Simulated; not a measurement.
# PbCN2: field gradients as cell or settings change, part 4 of 4

Aim: follow the field gradients at the nuclei of PbCN2 through further changes. The cell is an entry of the Crystallography Open Database (COD). Its positions were relaxed in an earlier run. Planned: a check of xc_grid; a check of n_extra_bands with ecutwfc with width with method; a check of method with width with ecutwfc; z stretched by +1 %.

DFT, PBE, plane-wave PAW, default files, scalar-relativistic, as far as a step names no other. Earlier steps stand in the parts before.

## 5. Z stretched by +1 %

Input file input.yaml:

```yaml
crystal:
  lattice:
    - [5.553, 0.0, 0.0]
    - [0.0, 11.732, 0.0]
    - [0.0, 0.0, 3.90567]
  atoms:
    - { symbol: Pb, position: [0.1103175524, 0.1375610959, -0.0286479596] }
    - { symbol: Pb, position: [0.8896824476, 0.8624389041, 0.4713520404] }
    - { symbol: Pb, position: [0.3896824476, 0.6375610959, 0.4713520404] }
    - { symbol: Pb, position: [0.6103175524, 0.3624389041, -0.0286479596] }
    - { symbol: C, position: [0.618016226, 0.1031098665, 0.4712140543] }
    - { symbol: C, position: [0.381983774, 0.8968901335, 0.9712140543] }
    - { symbol: C, position: [0.881983774, 0.6031098665, 0.9712140543] }
    - { symbol: C, position: [0.118016226, 0.3968901335, 0.4712140543] }
    - { symbol: "N", position: [0.4198344994, 0.1485658015, 0.4711819322] }
    - { symbol: "N", position: [0.5801655006, 0.8514341985, 0.9711819322] }
    - { symbol: "N", position: [0.0801655006, 0.6485658015, 0.9711819322] }
    - { symbol: "N", position: [0.9198344994, 0.3514341985, 0.4711819322] }
    - { symbol: "N", position: [0.825643391, 0.0624679391, 0.4712519731] }
    - { symbol: "N", position: [0.174356609, 0.9375320609, 0.9712519731] }
    - { symbol: "N", position: [0.674356609, 0.5624679391, 0.9712519731] }
    - { symbol: "N", position: [0.325643391, 0.4375320609, 0.4712519731] }
kpoints:
  mp_grid: { grid: [4, 2, 6] }
scf:
  occupations: { method: fermi_dirac, width: 0.02 }
hamiltonian:
  xc: pbe
  pseudopotentials: { kind: paw }
output:
  forces: true
  stress: true
  populations: true
  efg:
    quadrupole_moments_barn: { "N": 0.02044 }
    contact_densities: true
  write_density: true
  write_potential: true
  elf: true
  volumetric_format: npy
```

The run is started by

```sh
$ dft run input.yaml --threads 1 --pin off --max-ram 3072MiB --backend cpu --events-out ev --progress --plain --runs-dir out
```

Log:

```text
Warning: RAYON_NUM_THREADS=1 ignored (pool sized by the plan → 1); use --threads N
Pb: output.efg is read without spin–orbit coupling, which moves field gradients at and beside such atoms by some per cent and up to a factor of two; PAW files take it under magnetization.noncollinear and magnetization.spin_orbit
Engine: dft, x86_64-unknown-linux-gnu
Pseudopotentials: kind: paw
Pseudopotential: Pb, paw, valence charge 14, recommended cutoff 420 eV (normal), Pb.paw
Pseudopotential: C, paw, valence charge 4, recommended cutoff 420 eV (normal), C.paw
Pseudopotential: N, paw, valence charge 5, recommended cutoff 420 eV (normal), N.paw
Functional definition: PBE
  parameter kappa = 0.804
  parameter beta = 0.06672455060314922
  exchange = pbe_x(kappa = kappa, mu = beta*pi^2/3)
  correlation = pbe_c(beta = beta)
Crystal: 16 atoms, lattice volume = 254.446 Å³
Basis set: ecut = 420 eV, 4973 PW (Γ), exchange–correlation on 80×160×54 points (8 copies of the dense FFT grid, shifted against one another)
Bands: 72, of which v1, the nominal top of the filled ones, is band 56 counted from 1 (55 counted from 0)
Symmetry: 4 space group operations
Space group: Pna21 (ITA 33), of the structure as read, at distance tolerance 6.3e-5 Å
k-points: 24 of 48 (time reversal used)
Non-local potential: Pb, projectors of the file, l = 0: 2, l = 1: 2, l = 2: 2, l = 3: 2
Non-local potential: C, projectors of the file, l = 0: 2, l = 1: 2, l = 2: 1
Non-local potential: N, projectors of the file, l = 0: 2, l = 1: 2, l = 2: 1
PAW form: soft (Blöchl's): semilocal exchange-correlation on the pseudo side does not see the compensation charge
PAW one-centre angular grid: Pb, 590 points (default); XC on 64 Gauss nodes
PAW one-centre angular grid: C, 110 points (default); XC on 64 Gauss nodes
PAW one-centre angular grid: N, 110 points (default); XC on 64 Gauss nodes
Initial density: superposition of atomic densities (neutral atoms: chi_scale 0, normalization atom), corrected by the library's trained network
Initial wavefunctions: pseudopotential atomic-orbital guess
Functional: x = pbe(κ = 0.804, μ = 0.2195149727645171), c = pbe(β = 0.06672455060314922)
SCF iter   1: F=—  HF=-51699.207876 eV  |F-HF|=—  |Δ(HF+E_count)|=         —  Δρ=1.60e-3  dr2=3.68e-3  ethr=1.77e-3  ⟨swp⟩=7.3  Hψ=8154  notcnv=0  defer=25
preconditioner: auto → Resta (q_TF=auto, 2.380 Å⁻¹)  ε∞=3.7  [insulator: Δε(μ)=1.686 eV  Ē_g=15.046 eV  σ=0.020 eV  W_gap=1.00  n_scr=62 (ndim 8)  ℏωp=24.6 eV  f_vac=0.035  D(μ)=0.00/eV (n_scr^D=0)  ε∞_Penn≈3.7]
SCF iter   2: F=—  HF=-51699.215867 eV  |F-HF|=—  |Δ(HF+E_count)|=   7.99e-3  Δρ=8.86e-4  dr2=1.05e-3  ethr=3.29e-6  ⟨swp⟩=3.0  Hψ=3897  notcnv=0  defer=224
SCF iter   3: F=—  HF=-51699.218247 eV  |F-HF|=—  |Δ(HF+E_count)|=   2.38e-3  Δρ=4.04e-4  dr2=2.37e-4  ethr=9.41e-7  ⟨swp⟩=2.0  Hψ=2822  notcnv=0  defer=224
SCF iter   4: F=—  HF=-51699.218962 eV  |F-HF|=—  |Δ(HF+E_count)|=   7.15e-4  Δρ=1.09e-4  dr2=2.78e-5  ethr=2.11e-7  ⟨swp⟩=2.0  Hψ=2542  notcnv=0  defer=224
SCF iter   5: F=—  HF=-51699.219036 eV  |F-HF|=—  |Δ(HF+E_count)|=   7.35e-5  Δρ=5.21e-5  dr2=7.65e-6  ethr=2.48e-8  ⟨swp⟩=2.0  Hψ=2739  notcnv=0  defer=224
SCF iter   6: F=—  HF=-51699.219037 eV  |F-HF|=—  |Δ(HF+E_count)|=   5.81e-7  Δρ=1.98e-5  dr2=8.54e-7  ethr=6.83e-9  ⟨swp⟩=2.0  Hψ=2097  notcnv=0  defer=224
SCF iter   7: F=-51699.219038 eV  HF=-51699.219038 eV  |F-HF|=6.18e-8  |Δ(HF+E_count)|=   1.19e-6  Δρ=4.06e-6  dr2=4.16e-8  ethr=8.93e-11  ⟨swp⟩=16.0  Hψ=15490  notcnv=0
SCF 1 converged in 7 iterations: F = -51699.219038 eV  dr2 = 4.16e-8
SCF converged after 7 iterations
Free energy (F): -51699.219038 eV
Harris-Foulkes:  -51699.219038 eV  (|F-HF|=6.18e-8)
Internal energy: -51699.219038 eV  (E = F + TS)
E sigma→0 (E₀):  -51699.219038 eV
Fermi energy:    7.311782 eV
--- Per-component energies (eV) ---
  E_band       = -421.334533
  E_kinetic    = 2541.344644
  E_local      = -7151.995512  (includes V_loc(G=0)·N_el)
  E_nonlocal   = 1884.400554
  E_hartree    = 2587.149813
  E_xc         = -1547.966218
  E_vxc        = -1365.962885  (∫ρ·V_xc dr)
  E_paw        = -43029.370426  (= ΣΔE_a)
  E_vpaw       = -1503.419982  (= ΣTr[D̂ρ^β])
  E_aug_tail   = 0.000989  (compensation charges beyond the density's cutoff)
  E_ewald      = -6982.782881
  E_smearing   = -0.000000  (= −TS)
  E_closure    = 0.000000  (closes the sum)
  Σ components = -51699.219038   (vs F -51699.219038, Δ=0.00e0)
--- Forces (eV/Å), atoms counted from 1 ---
  atom   1  Pb     0.01763617    -0.05208288    -0.00034333
  atom   2  Pb    -0.01763617     0.05208288    -0.00034333
  atom   3  Pb    -0.01763617    -0.05208288    -0.00034333
  atom   4  Pb     0.01763617     0.05208288    -0.00034333
  atom   5  C     -0.03845957     0.01444033    -0.00017791
  atom   6  C      0.03845957    -0.01444033    -0.00017791
  atom   7  C      0.03845957     0.01444033    -0.00017791
  atom   8  C     -0.03845957    -0.01444033    -0.00017791
  atom   9  N     -0.04465479     0.00106746     0.00067043
  atom  10  N      0.04465479    -0.00106746     0.00067043
  atom  11  N      0.04465479     0.00106746     0.00067043
  atom  12  N     -0.04465479    -0.00106746     0.00067043
  atom  13  N      0.07601581    -0.01165120    -0.00014884
  atom  14  N     -0.07601581     0.01165120    -0.00014884
  atom  15  N     -0.07601581    -0.01165120    -0.00014884
  atom  16  N      0.07601581     0.01165120    -0.00014884
  max |Σ_I F_I| component: 1.43e-6 eV/Å
--- Stress (GPa, compression-positive) ---
        1.822434       0.000000       0.000000
        0.000000       2.369720       0.000000
        0.000000       0.000000       0.759716
  P = ⅓ Tr σ = 1.6506 GPa (16.506 kbar)
--- PAW observables at the nuclei: V_zz in 10²¹ V/m², potentials from the cell's mean, atoms counted from 1 ---
  atom   1  Pb V_zz =   -21.145359   η = 0.1540   by run symmetry: allowed
            electrostatic potential = -17476.239732 V   contact ρ = 16532727.573478 e/Å³
  atom   2  Pb V_zz =   -21.145359   η = 0.1540   by run symmetry: allowed
            electrostatic potential = -17476.239732 V   contact ρ = 16532727.573478 e/Å³
  atom   3  Pb V_zz =   -21.145359   η = 0.1540   by run symmetry: allowed
            electrostatic potential = -17476.239732 V   contact ρ = 16532727.573478 e/Å³
  atom   4  Pb V_zz =   -21.145359   η = 0.1540   by run symmetry: allowed
            electrostatic potential = -17476.239732 V   contact ρ = 16532727.573478 e/Å³
  atom   5  C  V_zz =    -3.313458   η = 0.0248   by run symmetry: allowed
            electrostatic potential = -414.680670 V   contact ρ = 869.383860 e/Å³
  atom   6  C  V_zz =    -3.313458   η = 0.0248   by run symmetry: allowed
            electrostatic potential = -414.680670 V   contact ρ = 869.383860 e/Å³
  atom   7  C  V_zz =    -3.313458   η = 0.0248   by run symmetry: allowed
            electrostatic potential = -414.680670 V   contact ρ = 869.383860 e/Å³
  atom   8  C  V_zz =    -3.313458   η = 0.0248   by run symmetry: allowed
            electrostatic potential = -414.680670 V   contact ρ = 869.383860 e/Å³
  atom   9  N  V_zz =    -0.432705   η = 0.9308   by run symmetry: allowed   C_q = -0.2139 MHz
            electrostatic potential = -515.297868 V   contact ρ = 1415.751100 e/Å³
  atom  10  N  V_zz =    -0.432705   η = 0.9308   by run symmetry: allowed   C_q = -0.2139 MHz
            electrostatic potential = -515.297868 V   contact ρ = 1415.751100 e/Å³
  atom  11  N  V_zz =    -0.432705   η = 0.9308   by run symmetry: allowed   C_q = -0.2139 MHz
            electrostatic potential = -515.297868 V   contact ρ = 1415.751100 e/Å³
  atom  12  N  V_zz =    -0.432705   η = 0.9308   by run symmetry: allowed   C_q = -0.2139 MHz
            electrostatic potential = -515.297868 V   contact ρ = 1415.751100 e/Å³
  atom  13  N  V_zz =    +1.593587   η = 0.2801   by run symmetry: allowed   C_q = +0.7876 MHz
            electrostatic potential = -515.090691 V   contact ρ = 1415.048501 e/Å³
  atom  14  N  V_zz =    +1.593587   η = 0.2801   by run symmetry: allowed   C_q = +0.7876 MHz
            electrostatic potential = -515.090691 V   contact ρ = 1415.048501 e/Å³
  atom  15  N  V_zz =    +1.593587   η = 0.2801   by run symmetry: allowed   C_q = +0.7876 MHz
            electrostatic potential = -515.090691 V   contact ρ = 1415.048501 e/Å³
  atom  16  N  V_zz =    +1.593587   η = 0.2801   by run symmetry: allowed   C_q = +0.7876 MHz
            electrostatic potential = -515.090691 V   contact ρ = 1415.048501 e/Å³
--- Band table (eV; the first three rows and the last of 24) ---
  k-point 0: bands = ["-11.7172", "-11.6311", "-11.5299", "-11.4907", "-9.9442", "-9.8798", "-9.8758", "-9.8124", "-9.6289", "-9.6244", "-9.6198", "-9.6105", "-9.5947", "-9.5688", "-9.5647", "-9.5645", "-9.5615", "-9.5472", "-9.5341", "-9.5283", "-9.5258", "-9.5198", "-9.5006", "-9.4866", "-9.2591", "-9.2357", "-9.2141", "-9.1636", "-2.8121", "-2.6245", "-2.0779", "-1.3747", "0.5411", "1.1306", "1.2707", "1.4549", "1.4944", "1.5336", "1.6351", "1.8718", "1.9481", "1.9733", "2.1037", "2.1613", "2.7906", "3.1516", "3.2502", "3.4104", "4.9818", "5.6380", "5.6975", "5.7183", "5.7265", "5.7283", "5.9184", "6.4131", "9.4252", "9.9158", "10.0655", "10.2247", "10.2369", "10.2439", "10.6892", "10.8762", "11.0177", "11.0523", "11.1066", "11.7146", "12.0810", "12.5728", "12.6236", "13.3172"]
  k-point 1: bands = ["-11.6779", "-11.5978", "-11.5146", "-11.4757", "-10.0099", "-9.9610", "-9.9504", "-9.9303", "-9.6260", "-9.6063", "-9.6050", "-9.6012", "-9.5930", "-9.5885", "-9.5681", "-9.5636", "-9.5556", "-9.5355", "-9.5335", "-9.5303", "-9.5152", "-9.5101", "-9.5050", "-9.4923", "-9.1595", "-9.1267", "-9.1135", "-9.0895", "-2.6865", "-2.4689", "-1.9904", "-1.2219", "0.6770", "0.7814", "0.8396", "1.2458", "1.3263", "1.6824", "1.7964", "1.8154", "1.8791", "2.0176", "2.1104", "2.1972", "2.7685", "3.1654", "3.3108", "3.4848", "4.9531", "4.9621", "5.1152", "5.3081", "5.3323", "5.6204", "5.9144", "6.1302", "9.4893", "9.7901", "9.9925", "10.1971", "10.4457", "10.6719", "10.7730", "11.0266", "11.2212", "11.3010", "11.4597", "12.1036", "12.3364", "12.6888", "12.9727", "13.3121"]
  k-point 2: bands = ["-11.5884", "-11.5231", "-11.4928", "-11.4521", "-10.1188", "-10.0883", "-10.0812", "-10.0734", "-9.6222", "-9.6143", "-9.6053", "-9.5800", "-9.5710", "-9.5697", "-9.5652", "-9.5557", "-9.5397", "-9.5281", "-9.5235", "-9.5231", "-9.5169", "-9.5129", "-9.5049", "-9.5042", "-8.9897", "-8.9685", "-8.9638", "-8.9594", "-2.3385", "-2.0205", "-1.8231", "-0.9718", "0.1993", "0.2344", "0.5820", "1.0937", "1.1168", "1.6410", "1.8131", "1.9337", "2.0394", "2.1642", "2.2154", "2.2211", "2.7814", "3.1165", "3.1389", "3.1905", "4.1324", "4.3038", "4.6456", "4.8766", "5.0309", "5.0884", "5.4000", "5.6119", "9.5477", "9.9329", "9.9810", "10.2099", "10.5305", "10.9225", "11.0479", "11.2517", "11.5514", "11.8804", "12.3082", "12.7996", "12.8619", "13.0572", "13.0577", "13.0859"]
  k-point 23: bands = ["-11.5455", "-11.5455", "-11.5455", "-11.5455", "-9.8874", "-9.8874", "-9.8873", "-9.8873", "-9.5959", "-9.5959", "-9.5959", "-9.5959", "-9.5472", "-9.5472", "-9.5471", "-9.5471", "-9.5120", "-9.5120", "-9.5120", "-9.5120", "-9.4707", "-9.4707", "-9.4707", "-9.4707", "-9.2141", "-9.2141", "-9.2140", "-9.2140", "-1.3024", "-1.3024", "-1.3023", "-1.3023", "0.5226", "0.5226", "0.5230", "0.5230", "1.1034", "1.1034", "1.1044", "1.1044", "1.5662", "1.5662", "1.5663", "1.5663", "2.3015", "2.3015", "2.3018", "2.3018", "5.4474", "5.4474", "5.4481", "5.4481", "6.3760", "6.3760", "6.3760", "6.3760", "9.4464", "9.4464", "9.4466", "9.4466", "10.1938", "10.1938", "10.1943", "10.1943", "11.4594", "11.4594", "11.4597", "11.4597", "13.2447", "13.2447", "13.2449", "13.2449"]
--- Löwdin populations: 16 sites ---
  site symbol       q [e]
     0     Pb     13.0989
     1     Pb     13.0989
     2     Pb     13.0989
     3     Pb     13.0989
     4      C      3.7206
     5      C      3.7206
     6      C      3.7206
     7      C      3.7206
     8      N      5.4900
     9      N      5.4900
    10      N      5.4900
    11      N      5.4900
    12      N      5.5281
    13      N      5.5281
    14      N      5.5281
    15      N      5.5281
  spilling = 0.005798 (of n_electrons = 112.000000)
```

Run time: 42 s. Hardware: 1 thread of an x86-64 CPU, shared host; peak memory 0.74 GiB.

State: gap on the mesh 1.69 eV, largest force 0.077 eV/Å, pressure 1.7 GPa.

Against step 1 (V_zz in 10²¹ V/m²):

| site | atoms | V_zz, PBE relaxed | V_zz, changed cell | η, PBE relaxed | η, changed cell |
| --- | --- | --- | --- | --- | --- |
| Pb | 1, 2, 3, … | -19.80 | -21.1 | 0.14 | 0.15 |
| C | 5, 6, 7, … | -3.31 | -3.31 | 0.02 | 0.02 |
| N9 | 9, 10, 11, … | -0.43 | -0.43 | 0.74 | 0.93 |
| N13 | 13, 14, 15, … | 1.61 | 1.59 | 0.31 | 0.28 |

The sizes of the gradients above 0.15 moved by 1.4 % in the median, 7 % at the site that moves most (small gradients counted from 0.15; Pb, -19.80 to -21.1).

Fractional positions are held here; bonds stretch or shrink with the cell.

## 6. Spectra that follow from step 5

These are for the changed cell of step 5 (z stretched by +1 %, ions not relaxed; gap on the mesh 1.69 eV, largest force 0.077 eV/Å, pressure 1.7 GPa).

¹⁴N (I = 1, Q = 20.44 mb) in zero field: pure quadrupole lines, for atoms at rest. Strengths are squared matrix elements for a powder, against the strongest line of the same site.

| site | count | line (MHz) | strength |
| --- | --- | --- | --- |
| N9 | 4 | 0.100 | 1.00 |
| N9 | 4 | 0.111 | 1.00 |
| N9 | 4 | 0.210 | 1.00 |
| N13 | 4 | 0.110 | 1.00 |
| N13 | 4 | 0.536 | 1.00 |
| N13 | 4 | 0.646 | 1.00 |

## 7. Outcome

This closing draws on all 4 parts.

| quantity | value |
| --- | --- |
| state (step 1) | gap on the mesh 1.69 eV, largest force 0.006 eV/Å, pressure 2.2 GPa |
| V_zz by site, step 1 (10²¹ V/m²) | Pb -19.80, C -3.31, N9 -0.43, N13 1.61 |
| largest C_Q in size, step 1 | 0.796 MHz, ¹⁴N at N13 |
| step 2 (basis.xc_grid = 4) against step 1 | less than 0.1 % at any site |
| step 3 (scf.n_extra_bands = 4, basis.ecutwfc = 22.0 Ry, scf.occupations.width removed, scf.occupations.method = tetrahedron_uncorrected) against step 1 | 3 % in the median, 16 % at the site that moves most (small gradients counted from 0.15; C, -3.31 to -2.79); coarse settings |
| step 4 (scf.occupations.method = gaussian, scf.occupations.width = 0.2, basis.ecutwfc = 29.4 Ry) against step 1 | 0.3 % in the median, 0.8 % at the site that moves most (small gradients counted from 0.15; C, -3.306 to -3.281); coarse settings |
| step 5 (z stretched by +1 %) against step 1 | 1.4 % in the median, 7 % at the site that moves most (small gradients counted from 0.15; Pb, -19.80 to -21.1) |

What this shows: The largest gradient sits at Pb (5 N at 2.37–2.65 Å). Against step 1, step 5 (z stretched by +1 %) moves the gradients by up to 7 % at the worst site (1.4 % in the median). For step 5: the ¹⁴N zero-field lines reach up to 0.646 MHz, for nuclei at rest; thermal motion mostly lowers such lines a little. Spin–orbit coupling is left out, which by the program's warning shifts gradients at and beside Pb by some per cent, and by up to a factor of two. With a gap of 1.7 eV on this mesh, small gradients can still move by 0.1 × 10²¹ V/m² or more as the k-mesh gets denser. The gap, too, lacks spin–orbit coupling.

The gaps are Kohn-Sham values of a semilocal functional, not quasiparticle or optical gaps. Such gaps usually fall short of the measured ones; spin-orbit coupling, left out here, narrows gaps with Pb, so the two errors partly cancel.
